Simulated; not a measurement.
**Zr3Ag: densities and their differences**

Aim: see in Zr3Ag how the density differs from that of free atoms, which states sit where, how charge passes between sublattices, where a hole goes, how the density follows a moved atom and where an added electron goes. The geometry is as listed and is not relaxed.

Computed with an electronic-structure code (DFT LDA, scalar-relativistic, plane waves, PAW, unless a step's input says otherwise).

### Step 1. The system as given

It takes space group Pm-3m (No. 221, cubic). Conventional cell: a = 4.416 Å, b = 4.416 Å, c = 4.416 Å, α = 90.00°, β = 90.00°, γ = 90.00°. Zr (site symmetry 4/mmm) is surrounded by 8 Zr at 3.12 Å and 4 Ag at 3.12 Å. Around Ag (site symmetry m-3m) lie 12 Zr at 3.12 Å.

As a file:

```cif
data_structure
_symmetry_space_group_name_H-M 'P 1'
_symmetry_Int_Tables_number 1
_cell_length_a 4.4165
_cell_length_b 4.4165
_cell_length_c 4.4165
_cell_angle_alpha 90.000
_cell_angle_beta 90.000
_cell_angle_gamma 90.000
_cell_volume 86.15
loop_
_atom_site_label
_atom_site_type_symbol
_atom_site_fract_x
_atom_site_fract_y
_atom_site_fract_z
_atom_site_occupancy
Zr1 Zr 0.50000 0.50000 0.00000 1
Zr2 Zr 0.00000 0.50000 0.50000 1
Zr3 Zr 0.50000 0.00000 0.50000 1
Ag1 Ag 0.00000 0.00000 0.00000 1
```

The structure comes from the Materials Project (structure only).

### Step 2. Ground state at the listed geometry

input.yaml

```yaml
crystal:
  lattice:
    - [4.416495, 0.0, 0.0]
    - [0.0, 4.416495, 0.0]
    - [0.0, 0.0, 4.416495]
  atoms:
    - { symbol: Zr, position: [0.5, 0.5, 0.0] }
    - { symbol: Zr, position: [0.0, 0.5, 0.5] }
    - { symbol: Zr, position: [0.5, 0.0, 0.5] }
    - { symbol: Ag, position: [0.0, 0.0, 0.0] }
basis:
  ecutwfc: 420
  fft_grid_basis: typed
kpoints:
  mp_grid: { grid: [8, 8, 8] }
hamiltonian:
  xc: lda
scf:
  occupations: { method: gaussian, width: 0.05 }
output:
  forces: true
  stress: true
  eigenvalues: true
  bader: true
  write_density: true
  volumetric_format: npy
  elf: true
```

Started as:

```sh
> dft run input.yaml --threads 1 --pin off --max-ram 2560MiB --backend cpu --events-out ev --progress --plain --runs-dir out
```

Log, shortened:

```text
Warning: RAYON_NUM_THREADS=1 ignored (pool sized by the plan → 1); use --threads N
[...]
Pseudopotentials: kind: paw
Pseudopotential: Zr, paw, valence charge 12, recommended cutoff 420 eV (normal), Zr.paw
Pseudopotential: Ag, paw, valence charge 19, recommended cutoff 420 eV (normal), Ag.paw
Functional definition: SPW92
[...]
Crystal: 4 atoms, lattice volume = 86.146 Å³
Basis set: ecut = 420 eV, 1743 PW (Γ)
Bands: 33, of which v1, the nominal top of the filled ones, is band 28 counted from 1 (27 counted from 0)
Symmetry: 48 space group operations
Space group: Pm-3m (ITA 221), of the structure as read, at distance tolerance 4.4e-5 Å
k-points: 35 of 512
[...]
SCF iter   1: F=—  HF=-19690.477642 eV  |F-HF|=—  |Δ(HF+E_count)|=         —  Δρ=6.06e-3  dr2=1.85e-2  ethr=1.77e-3  ⟨swp⟩=3.5  Hψ=3607  notcnv=0
[...]
SCF iter   6: F=-19690.474376 eV  HF=-19690.474376 eV  |F-HF|=2.03e-8  |Δ(HF+E_count)|=   2.22e-7  Δρ=8.69e-6  dr2=6.29e-8  ethr=1.82e-10  ⟨swp⟩=5.6  Hψ=4865  notcnv=0
[...]
SCF converged after 6 iterations
Free energy (F): -19690.474376 eV
[...]
E sigma→0 (E₀):  -19690.468261 eV
Entropy (-TS):   -0.012230 eV (-3.058 meV/atom)
Fermi energy:    14.312060 eV
[...]
--- Forces (eV/Å), atoms counted from 1 ---
  atom   1  Zr    -0.00000000     0.00000000     0.00000000
  atom   2  Zr     0.00000000    -0.00000000    -0.00000000
  atom   3  Zr    -0.00000000    -0.00000000     0.00000000
  atom   4  Ag    -0.00000000     0.00000000     0.00000000
[...]
--- Stress (GPa, compression-positive) ---
       -7.988991       0.000000       0.000000
        0.000000      -7.988991       0.000000
        0.000000       0.000000      -7.988991
  P = ⅓ Tr σ = -7.9890 GPa (-79.890 kbar)
--- Band table (eV; the first three rows and the last of 35) ---
[...]
--- Bader charges: 4 sites ---
  site symbol  charge [e]  shift [e]
     0     Zr      0.4698     0.0000
     1     Zr      0.4697     0.0000
     2     Zr      0.4697     0.0000
     3     Ag     -1.4092     0.0000
  estimated error of the sums over rays = 4.5e-4 e
```

Run time: 17 s. Hardware: 1 thread of Arm Neoverse V1, shared host; peak memory 0.37 GiB.

### Step 3. Density, ELF and deformation density

Density in a lattice plane of the grid's cell (edges 4.42 and 4.42 Å, at 0.000 of the third edge), which holds Zr and Ag.

Values in e/Å³, 12 rows by 12 columns:
```
12.98  7.93  1.72  0.35  0.16  0.12  0.11  0.12  0.16  0.35  1.72  7.93
 2.87  1.72  0.54  0.23  0.16  0.14  0.13  0.14  0.16  0.23  0.54  1.72
 0.42  0.35  0.23  0.18  0.19  0.27  0.32  0.27  0.19  0.18  0.23  0.35
 0.17  0.16  0.16  0.19  0.46  1.32  1.91  1.32  0.46  0.19  0.16  0.16
 0.12  0.12  0.14  0.27  1.32  3.66  4.15  3.66  1.32  0.27  0.14  0.12
 0.11  0.11  0.13  0.32  1.91  4.15  2.75  4.15  1.91  0.32  0.13  0.11
 0.12  0.12  0.14  0.27  1.32  3.66  4.15  3.66  1.32  0.27  0.14  0.12
 0.17  0.16  0.16  0.19  0.46  1.32  1.91  1.32  0.46  0.19  0.16  0.16
 0.42  0.35  0.23  0.18  0.19  0.27  0.32  0.27  0.19  0.18  0.23  0.35
 2.87  1.72  0.54  0.23  0.16  0.14  0.13  0.14  0.16  0.23  0.54  1.72
12.98  7.93  1.72  0.35  0.16  0.12  0.11  0.12  0.16  0.35  1.72  7.93
21.19 12.98  2.87  0.42  0.17  0.12  0.11  0.12  0.17  0.42  2.87 12.98
```
Columns run along the first of these edges and rows up along the second, over one cell in 12 and 12 even steps from the bottom left corner. Atoms in the plane (fractional): Zr at (0.50, 0.50), Ag at (0.00, 0.00).

ELF in the same plane.

Values, 12 rows by 12 columns:
```
0.71 0.60 0.39 0.23 0.31 0.37 0.37 0.37 0.31 0.23 0.39 0.60
0.46 0.39 0.25 0.27 0.27 0.18 0.15 0.18 0.27 0.27 0.25 0.39
0.23 0.23 0.27 0.25 0.13 0.13 0.17 0.13 0.13 0.25 0.27 0.23
0.30 0.31 0.27 0.13 0.27 0.66 0.76 0.66 0.27 0.13 0.27 0.31
0.42 0.37 0.18 0.13 0.66 0.78 0.60 0.78 0.66 0.13 0.18 0.37
0.45 0.37 0.15 0.17 0.76 0.60 0.00 0.60 0.76 0.17 0.15 0.37
0.42 0.37 0.18 0.13 0.66 0.78 0.60 0.78 0.66 0.13 0.18 0.37
0.30 0.31 0.27 0.13 0.27 0.66 0.76 0.66 0.27 0.13 0.27 0.31
0.23 0.23 0.27 0.25 0.13 0.13 0.17 0.13 0.13 0.25 0.27 0.23
0.46 0.39 0.25 0.27 0.27 0.18 0.15 0.18 0.27 0.27 0.25 0.39
0.71 0.60 0.39 0.23 0.31 0.37 0.37 0.37 0.31 0.23 0.39 0.60
0.88 0.71 0.46 0.23 0.30 0.42 0.45 0.42 0.30 0.23 0.46 0.71
```
Columns run along the first of these edges and rows up along the second, over one cell in 12 and 12 even steps from the bottom left corner. Atoms in the plane (fractional): Zr at (0.50, 0.50), Ag at (0.00, 0.00).

Both are smooth fields of the valence electrons: close to the nuclei they are not physical.

Outside the cores ELF peaks at 0.61 between the atoms, 2.2 Å from Zr.

The reference for the deformation density is the superposition of neutral spherical atoms (taken from a run stopped after its first cycle, not shown).

Deformation density: the crystal less neutral atoms. These are valence pseudo-densities (PAW): inside the atomic spheres they are not the true ones.

Deformation density in a lattice plane of the grid's cell (edges 4.42 and 4.42 Å, at 0.000 of the third edge), which holds Zr and Ag.

Ten even steps from ' ' (-149.98 × 10⁻³ e/Å³) to '@' (23.56 × 10⁻³ e/Å³):
```
==--..  --##@@@@@@@@@@@@@@@@@@@@@@@@@@##--  ..--
::..  ..++%%@@@@@@@@@@%%%%%%@@@@@@@@@@%%++..  ..
::::::++##@@@@@@@@@@%%%%%%%%%%@@@@@@@@@@##++::::
++**##%%@@@@@@@@@@%%##########%%@@@@@@@@@@%%##**
%%@@@@@@@@@@@@@@%%##**********##%%@@@@@@@@@@@@@@
@@@@@@@@@@@@%%%%##**++++==++++**##%%%%@@@@@@@@@@
@@@@@@@@@@%%%%##****++++++++++****##%%%%@@@@@@@@
@@@@@@@@%%####**++++**######**++++**####%%@@@@@@
@@@@@@%%%%##**++==**%%##++##%%**==++**##%%%%@@@@
@@@@%%%%####**====**%%++..++%%**====**####%%%%@@
@@@@@@%%%%##**++==**%%##++##%%**==++**##%%%%@@@@
@@@@@@@@%%####**++++**######**++++**####%%@@@@@@
@@@@@@@@@@%%%%##****++++++++++****##%%%%@@@@@@@@
@@@@@@@@@@@@%%%%##**++++==++++**##%%%%@@@@@@@@@@
%%@@@@@@@@@@@@@@%%##**********##%%@@@@@@@@@@@@@@
++**##%%@@@@@@@@@@%%##########%%@@@@@@@@@@%%##**
::::::++##@@@@@@@@@@%%%%%%%%%%@@@@@@@@@@##++::::
::..  ..++%%@@@@@@@@@@%%%%%%@@@@@@@@@@%%++..  ..
==--..  --##@@@@@@@@@@@@@@@@@@@@@@@@@@##--  ..--
++==--..::**%%@@@@@@@@@@@@@@@@@@@@@@%%**::..--==
```
Columns run along the first of these edges and rows up along the second, over one cell in 24 and 20 even steps from the bottom left corner. Atoms in the plane (fractional): Zr at (0.50, 0.50), Ag at (0.00, 0.00).

Zr–Zr (3.12 Å): Δρ is +0.01 e/Å³ at the midpoint. Ag–Zr (3.12 Å): Δρ is +0.02 e/Å³ at the midpoint. Outside the cores the largest gain is 0.03 e/Å³, 1.6 Å from a Ag nucleus, and the largest loss 0.05 e/Å³, at the edge of the Zr core regions. The rearranged charge, half the integral of |Δρ|, is about 0.21 e an atom. Bader charges: Zr +0.47 and Ag −1.41 e.

### Step 4. Energy-resolved densities and projections

The windows are set from the levels of the base run, in eV from its Fermi level.

input.yaml, as its differences from that of step 2:

```diff
@@ -19,9 +19,27 @@
   occupations: { method: gaussian, width: 0.05 }
+  n_extra_bands: 6
 output:
   forces: true
-  stress: true
+  stress: false
   eigenvalues: true
-  bader: true
-  write_density: true
+  bader: false
+  write_density: false
   volumetric_format: npy
-  elf: true
+  band_densities:
+    - { e_range: [-0.25, 0.25] }
+    - { e_range: [-1.2, 0.0] }
+    - { e_range: [0.0, 1.2] }
+    - { e_range: [-6.04, -4.02] }
+    - { e_range: [-4.02, -2.01] }
+    - { e_range: [-27.16, -26.04] }
+  dos:
+    e_range: [-30, 8]
+    de: 0.02
+    method: { smearing: { sigma: 0.03, scheme: gaussian } }
+    projected: { site_lists: { Ag: [Ag], Zr: [Zr] } }
+checkpoint:
+  read: start.run
+  write: ck
+  compress: false
+  write_wavefunctions: false
+  write_every: 100000
```

Started as:

```sh
> dft run input.yaml --threads 1 --pin off --max-ram 2560MiB --backend cpu --events-out ev --progress --plain --runs-dir out
```

Log, shortened:

```text
Warning: RAYON_NUM_THREADS=1 ignored (pool sized by the plan → 1); use --threads N
scf.n_extra_bands = 6 over 28 filled bands (N_el = 55.0): the run solves 34 bands
[...]
[... 4 set-up lines as earlier in the session ...]
[...]
Crystal: 4 atoms, lattice volume = 86.146 Å³
Basis set: ecut = 420 eV, 1743 PW (Γ)
Bands: 34, of which v1, the nominal top of the filled ones, is band 28 counted from 1 (27 counted from 0)
[... 2 set-up lines as earlier in the session ...]
k-points: 35 of 512
[...]
Entropy (-TS):   -0.012231 eV (-3.058 meV/atom)
Fermi energy:    14.312064 eV
[...]
--- Forces (eV/Å), atoms counted from 1 ---
  atom   1  Zr     0.00000000    -0.00000000     0.00000000
  atom   2  Zr     0.00000000    -0.00000000    -0.00000000
  atom   3  Zr    -0.00000000    -0.00000000    -0.00000000
  atom   4  Ag    -0.00000000    -0.00000000    -0.00000000
[...]
--- Band table (eV; the first three rows and the last of 35) ---
[...]
--- Band densities, each state counted as filled ---
  window                                       electrons  max residual (eV)  cut levels
  e_range: [-0.25, 0.25]                        2.402344             3.9e-4           0
  e_range: [-1.2, 0]                            6.910156             2.3e-6           0
  e_range: [0, 1.2]                             5.355469             1.1e-4           0
  e_range: [-6.04, -4.02]                      10.667969             2.3e-6           0
  e_range: [-4.02, -2.01]                       3.128906             1.5e-6           0
  e_range: [-27.16, -26.04]                    18.000000             5.4e-7           0
```

Wall time 6.9 s (1 thread of Arm Neoverse V1, shared host); peak memory 0.36 GiB.

```tsv
window (eV from the Fermi level)	what it holds	electrons a cell	main Löwdin character
−27.2 to −26.0 eV	a separate group of bands (semicore or deep states)	18.00	Zr 4p (over 95 %)
−6.0 to −4.0 eV	the lower third of the occupied valence band	10.67	Ag 4d (85 %)
−4.0 to −2.0 eV	the middle third of the occupied valence band	3.13	Zr 4d (45 %), Zr 5s (25 %) and Ag 5s (20 %)
−1.2 to 0.0 eV	the filled states just under the Fermi level	6.91	Zr 4d (90 %)
−0.25 to +0.25 eV	the states at the Fermi level	2.40	Zr 4d (90 %)
0.0 to +1.2 eV	the empty states just over the Fermi level	5.36	Zr 4d (90 %)
```

Density of the states at the Fermi level, scaled to one electron a cell, in a lattice plane of the grid's cell (edges 4.42 and 4.42 Å, at 0.000 of the third edge), which holds Zr and Ag.

Ten even steps from ' ' (3.90 × 10⁻³ per Å³) to '@' (43 × 10⁻³ per Å³):
```
%%##++::            ..........            ::++##
++==::..            ..........            ..::==
::..                ..........                ..
                    ....::....                  
                  ....::::::....                
                  ..::==++==::..                
                  ..--**##**--..                
................::--==**##**==--::..............
............::--++**************++--::..........
..........::::==**%%##++++++##%%**==::::........
............::--++**************++--::..........
................::--==**##**==--::..............
                  ..--**##**--..                
                  ..::==++==::..                
                  ....::::::....                
                    ....::....                  
::..                ..........                ..
++==::..            ..........            ..::==
%%##++::            ..........            ::++##
@@%%**--..          ..........          ..--**%%
```
Columns run along the first of these edges and rows up along the second, over one cell in 24 and 20 even steps from the bottom left corner. Atoms in the plane (fractional): Zr at (0.50, 0.50), Ag at (0.00, 0.00).

Projected on a minimal set of atomic orbitals (Löwdin), they are Zr 4d (90 %). In space (atomic cells sized by Bader volumes) the density divides as Zr about 85 % and Ag about 15 %. 

### Step 5. The crystal without its Ag atoms

The atoms left keep their places in the same cell.

input.yaml, as its differences from that of step 2:

```diff
@@ -9,3 +9,2 @@
     - { symbol: Zr, position: [0.5, 0.0, 0.5] }
-    - { symbol: Ag, position: [0.0, 0.0, 0.0] }
 basis:
@@ -18,3 +17,3 @@
 scf:
-  occupations: { method: gaussian, width: 0.05 }
+  occupations: { method: gaussian, width: 0.1 }
 output:
@@ -26,2 +25 @@
   volumetric_format: npy
-  elf: true
```

Started as:

```sh
> dft run input.yaml --threads 1 --pin off --max-ram 2560MiB --backend cpu --events-out ev --progress --plain --runs-dir out
```

Log, shortened:

```text
Warning: RAYON_NUM_THREADS=1 ignored (pool sized by the plan → 1); use --threads N
[...]
[... 3 set-up lines as earlier in the session ...]
[...]
Crystal: 3 atoms, lattice volume = 86.146 Å³
Basis set: ecut = 420 eV, 1743 PW (Γ)
Bands: 22, of which v1, the nominal top of the filled ones, is band 18 counted from 1 (17 counted from 0)
[... 2 set-up lines as earlier in the session ...]
k-points: 35 of 512
[...]
SCF iter   1: F=—  HF=-12229.731665 eV  |F-HF|=—  |Δ(HF+E_count)|=         —  Δρ=6.86e-3  dr2=2.01e-2  ethr=1.77e-3  ⟨swp⟩=4.0  Hψ=3017  notcnv=0
[...]
SCF iter   7: F=-12229.728829 eV  HF=-12229.728829 eV  |F-HF|=9.64e-11  |Δ(HF+E_count)|=   2.08e-8  Δρ=1.80e-6  dr2=3.19e-9  ethr=2.78e-10  ⟨swp⟩=4.4  Hψ=2462  notcnv=0
[...]
SCF converged after 7 iterations
Free energy (F): -12229.728829 eV
[...]
E sigma→0 (E₀):  -12229.714459 eV
Entropy (-TS):   -0.028740 eV (-9.580 meV/atom)
Fermi energy:    10.249356 eV
[...]
--- Forces (eV/Å), atoms counted from 1 ---
  atom   1  Zr    -0.00000000    -0.00000000     0.00000000
  atom   2  Zr     0.00000000    -0.00000000     0.00000000
  atom   3  Zr    -0.00000000    -0.00000000     0.00000000
[...]
--- Stress (GPa, compression-positive) ---
       -9.292728       0.000000       0.000000
        0.000000      -9.292728       0.000000
        0.000000       0.000000      -9.292728
  P = ⅓ Tr σ = -9.2927 GPa (-92.927 kbar)
--- Band table (eV; the first three rows and the last of 35) ---
[... band rows left out ...]
[...]
--- Bader charges: 3 sites ---
  site symbol  charge [e]  shift [e]
     0     Zr      0.0000     0.0000
     1     Zr      0.0000     0.0000
     2     Zr      0.0000     0.0000
  estimated error of the sums over rays = 1.2e-5 e
```

It took 10 s on 1 thread of Arm Neoverse V1, shared host; peak memory 0.33 GiB.

### Step 6. The Ag sublattice alone

The atoms left keep their places in the same cell.

input.yaml

```yaml
crystal:
  lattice:
    - [4.416495, 0.0, 0.0]
    - [0.0, 4.416495, 0.0]
    - [0.0, 0.0, 4.416495]
  atoms:
    - { symbol: Ag, position: [0.0, 0.0, 0.0] }
basis:
  ecutwfc: 420
  fft_grid_basis: typed
kpoints:
  mp_grid: { grid: [8, 8, 8] }
hamiltonian:
  xc: lda
scf:
  occupations: { method: gaussian, width: 0.1 }
output:
  forces: true
  stress: true
  eigenvalues: true
  bader: true
  write_density: true
  volumetric_format: npy
```

Started as:

```sh
> dft run input.yaml --threads 1 --pin off --max-ram 2560MiB --backend cpu --events-out ev --progress --plain --runs-dir out
```

Log, shortened:

```text
Warning: RAYON_NUM_THREADS=1 ignored (pool sized by the plan → 1); use --threads N
[...]
[... 3 set-up lines as earlier in the session ...]
[...]
Crystal: 1 atoms, lattice volume = 86.146 Å³
Basis set: ecut = 420 eV, 1743 PW (Γ)
Bands: 14, of which v1, the nominal top of the filled ones, is band 10 counted from 1 (9 counted from 0)
[... 2 set-up lines as earlier in the session ...]
k-points: 35 of 512
[...]
SCF iter   1: F=—  HF=-7455.049065 eV  |F-HF|=—  |Δ(HF+E_count)|=         —  Δρ=3.63e-3  dr2=9.10e-3  ethr=1.77e-3  ⟨swp⟩=4.9  Hψ=2344  notcnv=0
[...]
SCF iter   6: F=-7455.046698 eV  HF=-7455.046698 eV  |F-HF|=4.15e-10  |Δ(HF+E_count)|=   1.69e-8  Δρ=9.31e-7  dr2=9.43e-10  ethr=1.58e-10  ⟨swp⟩=3.8  Hψ=2143  notcnv=0
[...]
SCF converged after 6 iterations
Free energy (F): -7455.046698 eV
[...]
E sigma→0 (E₀):  -7455.043170 eV
Entropy (-TS):   -0.007056 eV (-7.056 meV/atom)
Fermi energy:    -0.628299 eV
[...]
--- Forces (eV/Å), atoms counted from 1 ---
  atom   1  Ag    -0.00000000     0.00000000    -0.00000000
[...]
--- Stress (GPa, compression-positive) ---
       -1.983019      -0.000000       0.000000
       -0.000000      -1.983019       0.000000
        0.000000       0.000000      -1.983019
  P = ⅓ Tr σ = -1.9830 GPa (-19.830 kbar)
--- Band table (eV; the first three rows and the last of 35) ---
  k-point 0: bands = ["-90.9656", "-54.5519", "-54.5519", "-54.5519", "-3.6583", "-3.6583", "-3.4876", "-3.4876", "-3.4876", "-2.0288", "5.8490", "5.8490", "5.8490", "6.9706"]
[...]
--- Bader charges: 1 site ---
  site symbol  charge [e]  shift [e]
     0     Ag      0.0000     0.0000
  estimated error of the sums over rays = 1.1e-6 e
```

Wall time 3.3 s (1 thread of Arm Neoverse V1, shared host); peak memory 0.29 GiB.

(Continued in part 2 of 2.)
